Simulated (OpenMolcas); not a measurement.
# Os⁶⁺: CASSCF and CASPT2 terms and fine-structure levels

Aim: the low terms and levels of Os⁶⁺, with their order and spacing, then second-order correlation under several settings.

The numbers are computed with OpenMolcas 26.06 (state-averaged CASSCF and CASPT2, spin-orbit coupling by RASSI with atomic mean-field integrals), except any that are marked as measured or tabulated.

## Step 1: The atom as given

```
Species                           : Os⁶⁺ (osmium, Z = 76, 70 electrons)
Basis                             : ANO-RCC-VDZ [7s6p4d2f], 59 functions
Scalar Hamiltonian                : X2C, point nucleus
Inactive shells                   : 1s 2s 2p 3s 3p 3d 4s 4p 4d 4f 5s 5p
Active space                      : 2 electrons in 10 orbitals (5d 6d)
Some configurations of this space : 5d²
Orbitals                          : optimised for the highest spin of each parity, averaged over the low roots
```

Outer shells as boxes (Hund's rule):

5d2
```
5d [↑ ][↑ ][  ][  ][  ]
```

Each step is its own input file, run in one work folder so that later steps find the files of earlier ones. Labels, J, g values, rates, χT and fits are worked out afterwards by a script from the matrices that RASSI stores.

## Step 2: Basis and integrals

Contents of a.inp:

```
&GATEWAY
Coord
1

Os 0.0 0.0 0.0
Basis=ANO-RCC-VDZ
Group=XYZ
NoMove
AngMom=0.0 0.0 0.0
AMFI
RX2C
&SEWARD
```

Command:

```console
OMP_NUM_THREADS=1 MOLCAS_MEM=2252 MOLCAS_PROJECT=a pymolcas a.inp > a.log
```

What it wrote:

```text
Basis set label: OS.ANO-RCC...7S6P4D2F.

      Electronic valence basis set:
      ------------------
      Associated Effective Charge  76.000000 au
      Associated Actual Charge     76.000000 au
      Nuclear Model: Point charge

      Shell  nPrim  nBasis  Cartesian Spherical Contaminant
         s      24       7        X
         p      21       6        X
         d      15       4                 X
         f      11       2                 X
RX2C
                  Relativistic X2C integrals
                  Atomic mean-field integrals
```

## Step 3: A small preliminary run for start orbitals

Contents of a.inp:

```
&RASSCF
FileOrb=start.orb
Symmetry=1
Spin=3
nActEl=2 0 0
Inactive=15 19
Ras2=5 0
CIRoot=10 10 1
SDav=10
CIMx=300
Iter=120 100
PrWF=0.3
OrbListing=Nothing
MaxOrb=0
Atom
>>> COPY $Project.JobIph JOBPRE
```

Its output is not shown; its orbitals start the next step.

## Step 4: CASSCF: triplets of even parity, 10 roots

Contents of a.inp:

```
&RASSCF
FileOrb=start.orb
Symmetry=1
Spin=3
nActEl=2 0 0
Inactive=15 19
Ras2=10 0
CIRoot=10 10 1
SDav=45
CIMx=300
Iter=120 100
PrWF=0.3
OrbListing=Nothing
MaxOrb=0
Atom
>>> COPY $Project.JobIph JOB001
```

Command:

```console
OMP_NUM_THREADS=1 MOLCAS_MEM=2252 MOLCAS_PROJECT=a pymolcas a.inp > a.log
```

What it wrote (excerpt; [...] marks lines left out):

```text
[...]
      Number of active orbitals                 10
[...]
      Spin quantum number                      1.0
[...]
      Active orbitals                           10   0
[...]
      Number of CSFs                            45
      Number of root(s) required                10
[...]
      Convergence after  4 iterations
[...]
      Natural orbitals and occupation numbers for root  1
      sym 1:   0.813623   0.813623   0.186322   0.186322  -0.000000  -0.000000   0.000045   0.000045   0.000010   0.000010
      Natural orbitals and occupation numbers for root  2
      sym 1:   0.654098   0.345846   0.345846   0.654098   0.000000   0.000019  -0.000000   0.000019   0.000036   0.000036
      Natural orbitals and occupation numbers for root  3
      sym 1:   0.117036   0.882908  -0.000000   0.117036   0.882908   0.000006   0.000049   0.000006  -0.000000   0.000049
::    RASSCF root number  1 Total energy: -17244.33746850
::    RASSCF root number  2 Total energy: -17244.33746850
::    RASSCF root number  3 Total energy: -17244.33746850
[...]
::    RASSCF root number  7 Total energy: -17244.33746850
::    RASSCF root number  8 Total energy: -17244.27404018
::    RASSCF root number  9 Total energy: -17244.27404018
::    RASSCF root number 10 Total energy: -17244.27404018
```

## Step 5: Reference wave functions, singlets of even parity, 27 roots

Contents of a.inp:

```
&RASSCF
FileOrb=start.orb
Symmetry=1
Spin=1
nActEl=2 0 0
Inactive=15 19
Ras2=10 0
CIRoot=27 27 1
SDav=55
CIMx=300
Iter=120 100
PrWF=0.3
OrbListing=Nothing
MaxOrb=0
Atom
CIOnly
>>> COPY $Project.JobIph JOB002
```

What it wrote (excerpt; [...] marks lines left out):

```text
[...]
      Number of active orbitals                 10
[...]
      Spin quantum number                      0.0
[...]
      Active orbitals                           10   0
[...]
      Number of CSFs                            55
      Number of root(s) required                27
[...]
      Natural orbitals and occupation numbers for root  1
      sym 1:   0.571370   0.469835   0.004458   0.382761   0.571370   0.000059   0.000049   0.000040   0.000059   0.000000
      Natural orbitals and occupation numbers for root  2
      sym 1:   0.502443   0.571370   0.016142   0.338469   0.571370   0.000002   0.000059   0.000052   0.000035   0.000059
      Natural orbitals and occupation numbers for root  3
      sym 1:   0.571370   0.571370   0.482375   0.007906   0.366774   0.000050   0.000059   0.000001   0.000038   0.000059
::    RASSCF root number  1 Total energy: -17244.28126554
::    RASSCF root number  2 Total energy: -17244.28126554
::    RASSCF root number  3 Total energy: -17244.28126554
[...]
::    RASSCF root number 24 Total energy: -17242.69265940
::    RASSCF root number 25 Total energy: -17242.69265940
::    RASSCF root number 26 Total energy: -17242.63658460
::    RASSCF root number 27 Total energy: -17242.63658460
```

CIOnly: the orbitals of an earlier block are kept, and only the CI is solved.

## Step 6: State interaction with spin-orbit coupling

Contents of a.inp:

```
&RASSI
NrOfJobIphs=2 10 15
1 2 3 4 5 6 7 8 9 10
1 2 3 4 5 6 7 8 9 10 11 12 13 14 15
IphNames
JOB001
JOB002
EJob
SpinOrbit
DIPRint=1.0
SOCoupling=1000.0
Subsets=2
MEES
Property=10
'ANGMOM' 1 'ANGMOM' 2 'ANGMOM' 3 'MLTPL  1' 1 'MLTPL  1' 2 'MLTPL  1' 3
'AMFI' 1 'AMFI' 2 'AMFI' 3 'MLTPL  2' 6
SOProperty=3
'ANGMOM' 1 'ANGMOM' 2 'ANGMOM' 3
```

What it wrote (excerpt; [...] marks lines left out):

```text
SPIN-FREE ENERGIES:
  (Shifted by EMIN (a.u.) =     -17244.3374684973)
 SF State       Relative EMIN(au)   Rel lowest level(eV)    D:o, cm**(-1)      L_eff
     1             0.0000000000        0.0000000000              0.0000         3.0
     2             0.0000000000        0.0000000000              0.0000         3.0
     3             0.0000000000        0.0000000000              0.0000         3.0
     4             0.0000000000        0.0000000000              0.0000         3.0
     5             0.0000000000        0.0000000000              0.0000         3.0
     6             0.0000000000        0.0000000000              0.0000         3.0
     7             0.0000000000        0.0000000000              0.0000         3.0
    11             0.0562029593        1.5293604349          12335.1238         2.0
    12             0.0562029593        1.5293604349          12335.1238         2.0
    13             0.0562029593        1.5293604349          12335.1238         2.0
[...]
Eigenvalues of complex Hamiltonian:
   -----------------------------------
  (Shifted by EMIN (a.u.) =     -17244.3374684973)
 SO State       Relative EMIN(au)   Rel lowest level(eV)    D:o, cm**(-1)     J-value
     1            -0.0630686172        0.0000000000              0.0000         1.7
     2            -0.0630686172        0.0000000000              0.0000         1.5
     3            -0.0630686172        0.0000000000              0.0000         1.7
     4            -0.0630686172        0.0000000000              0.0000         1.7
     5            -0.0630686172        0.0000000000              0.0000         1.2
     6            -0.0124274650        1.3780159510          11114.4482         2.5
     7            -0.0124274650        1.3780159510          11114.4482         2.5
     8            -0.0124274650        1.3780159510          11114.4482         2.2
     9            -0.0124274650        1.3780159510          11114.4482         2.5
    10            -0.0124274650        1.3780159510          11114.4482         1.8
    11            -0.0124274650        1.3780159510          11114.4482         2.6
[...]
```

Time for these steps: 17 s (1 thread of Intel Xeon Platinum 8259CL at 2.50GHz (Skylake/Cascade Lake), shared host).

The roots that group into whole terms:

| configuration | term | E (cm⁻¹) |
| --- | --- | --- |
| 5d² | ³F | 0.0 |
| 5d² | ¹D | 12335 |
| 5d² | ³P | 13921 |
| 5d² | ¹G | 18810 |
| 5d² | ¹S | 47000 |

Levels with spin-orbit coupling, from the RASSI matrices grouped by J:

```tsv
Configuration	Term	J	E (cm⁻¹)	g	Leading %
5d²	³F	2	0.0	0.708	89
5d²	³F	3	11114	1.084	100
5d²	³P	0	18324		91
5d²	³F	4	19747	1.213	85
5d²	¹D	2	22304	1.189	47
5d²	³P	1	25057	1.501	100
5d²	¹G	4	34930	1.038	85
5d²	³P	2	37274	1.270	56
5d²	¹S	0	64869		91
```

## Step 7: CASPT2: IPEA 0.5, real shift 0.1 (closed shells correlated: 5s 5p), extended multistate

Contents of a.inp:

```
>>> COPY JOB001 $Project.JobIph
&CASPT2
XMultistate=10 1 2 3 4 5 6 7 8 9 10
Frozen=14 16
IPEA=0.5
Shift=0.1
MaxIter=60
WThr=0.0 0.3 0.05
PrWF=0.5
NoMix
>>> COPY JOB002 $Project.JobIph
&CASPT2
XMultistate=15 1 2 3 4 5 6 7 8 9 10 11 12 13 14 15
Frozen=14 16
IPEA=0.5
Shift=0.1
MaxIter=60
WThr=0.0 0.3 0.05
PrWF=0.5
NoMix
```

What it wrote:

```text
Orbital specifications:
      -----------------------

      Symmetry species                           1   2
                                                ag  au
      Frozen orbitals                           14  16
      Inactive orbitals                          1   3
      Active orbitals                           10   0
      Secondary orbitals                         2  13
      Deleted orbitals                           0   0
      Number of basis functions                 27  32
Type of calculation                        XMS-CASPT2
      Fock operator                              state-average
      IPEA shift                                 0.50
      Real shift                                 0.10
      Imaginary shift                            0.00
      The input orbitals will be transformed to quasi-canonical
      The input states will be rotated to diagonalize the Fock operator
Reference energy:      -17244.3374684973
      E2 (Non-variational):      -0.1427990230
      Shift correction:          -0.0023598088
      E2 (Variational):          -0.1451588318
      Total energy:          -17244.4826273291
      Residual norm:              0.0000003515
      Reference weight:           0.97695
      Contributions to the CASPT2 correlation energy
      Active & Virtual Only:         -0.0020768257
      One Inactive Excited:          -0.0519922043
      Two Inactive Excited:          -0.0887299930
Reference energy:      -17244.3374684973
      E2 (Non-variational):      -0.1428412320
      Shift correction:          -0.0023612939
      E2 (Variational):          -0.1452025259
      Total energy:          -17244.4826710232
      Residual norm:              0.0000003518
      Reference weight:           0.97693
      Contributions to the CASPT2 correlation energy
      Active & Virtual Only:         -0.0020768257
      One Inactive Excited:          -0.0520517223
      Two Inactive Excited:          -0.0887126839
::    XMS-CASPT2 Root  1     Total energy: -17244.48348235
::    XMS-CASPT2 Root  2     Total energy: -17244.48329884
::    XMS-CASPT2 Root  3     Total energy: -17244.48286961
::    XMS-CASPT2 Root  4     Total energy: -17244.48257662
::    XMS-CASPT2 Root  5     Total energy: -17244.48240504
::    XMS-CASPT2 Root  6     Total energy: -17244.48210638
::    XMS-CASPT2 Root  7     Total energy: -17244.48198360
::    XMS-CASPT2 Root  8     Total energy: -17244.42641810
::    XMS-CASPT2 Root  9     Total energy: -17244.42636830
::    XMS-CASPT2 Root 10     Total energy: -17244.42609362
Orbital specifications:
      -----------------------

      Symmetry species                           1   2
                                                ag  au
      Frozen orbitals                           14  16
      Inactive orbitals                          1   3
      Active orbitals                           10   0
      Secondary orbitals                         2  13
      Deleted orbitals                           0   0
      Number of basis functions                 27  32
Type of calculation                        XMS-CASPT2
      Fock operator                              state-average
      IPEA shift                                 0.50
      Real shift                                 0.10
      Imaginary shift                            0.00
      The input orbitals will be transformed to quasi-canonical
      The input states will be rotated to diagonalize the Fock operator
Reference energy:      -17244.2812655379
      E2 (Non-variational):      -0.1499253059
      Shift correction:          -0.0027117286
      E2 (Variational):          -0.1526370345
      Total energy:          -17244.4339025724
      Residual norm:              0.0000000991
      Reference weight:           0.97360
      Contributions to the CASPT2 correlation energy
      Active & Virtual Only:         -0.0070005269
      One Inactive Excited:          -0.0499309928
      Two Inactive Excited:          -0.0929937862
Reference energy:      -17244.2812655379
      E2 (Non-variational):      -0.1499351662
      Shift correction:          -0.0027120829
      E2 (Variational):          -0.1526472491
      Total energy:          -17244.4339127870
      Residual norm:              0.0000000992
      Reference weight:           0.97360
      Contributions to the CASPT2 correlation energy
      Active & Virtual Only:         -0.0070004407
      One Inactive Excited:          -0.0499055452
      Two Inactive Excited:          -0.0930291803
::    XMS-CASPT2 Root  1     Total energy: -17244.43423018
::    XMS-CASPT2 Root  2     Total energy: -17244.43397941
::    XMS-CASPT2 Root  3     Total energy: -17244.43392314
::    XMS-CASPT2 Root  4     Total energy: -17244.43380543
::    XMS-CASPT2 Root  5     Total energy: -17244.43374605
::    XMS-CASPT2 Root  6     Total energy: -17244.40335646
::    XMS-CASPT2 Root  7     Total energy: -17244.40271448
::    XMS-CASPT2 Root  8     Total energy: -17244.40234513
::    XMS-CASPT2 Root  9     Total energy: -17244.40204408
::    XMS-CASPT2 Root 10     Total energy: -17244.40197104
::    XMS-CASPT2 Root 11     Total energy: -17244.40176371
::    XMS-CASPT2 Root 12     Total energy: -17244.40139075
::    XMS-CASPT2 Root 13     Total energy: -17244.40082662
::    XMS-CASPT2 Root 14     Total energy: -17244.40068272
::    XMS-CASPT2 Root 15     Total energy: -17244.28560465
```

This run: 1.8 min of run time, 1 thread of Intel Xeon Platinum 8259CL at 2.50GHz (Skylake/Cascade Lake), shared host.


Fine-structure levels, from the RASSI matrix with the averaged CASPT2 term energies on its diagonal:

| Configuration | Term | J | E (cm⁻¹) | g | Leading % | Second |
| --- | --- | --- | --- | --- | --- | --- |
| 5d² | ³F | 2 | 0.0 | 0.713 | 87 | 12 ¹D |
| 5d² | ³F | 3 | 11310 | 1.084 | 100 |  |
| 5d² | ³P | 0 | 16770 |  | 91 | 9 ¹S |
| 5d² | ³F | 4 | 19770 | 1.208 | 83 | 17 ¹G |
| 5d² | ¹D | 2 | 21060 | 1.185 | 46 | 44 ³P |
| 5d² | ³P | 1 | 23700 | 1.501 | 100 |  |
| 5d² | ¹G | 4 | 34220 | 1.043 | 83 | 17 ³F |
| 5d² | ³P | 2 | 35920 | 1.269 | 55 | 42 ¹D |
| 5d² | ¹S | 0 | 61520 |  | 91 | 9 ³P |

[end of part 1 of 2]
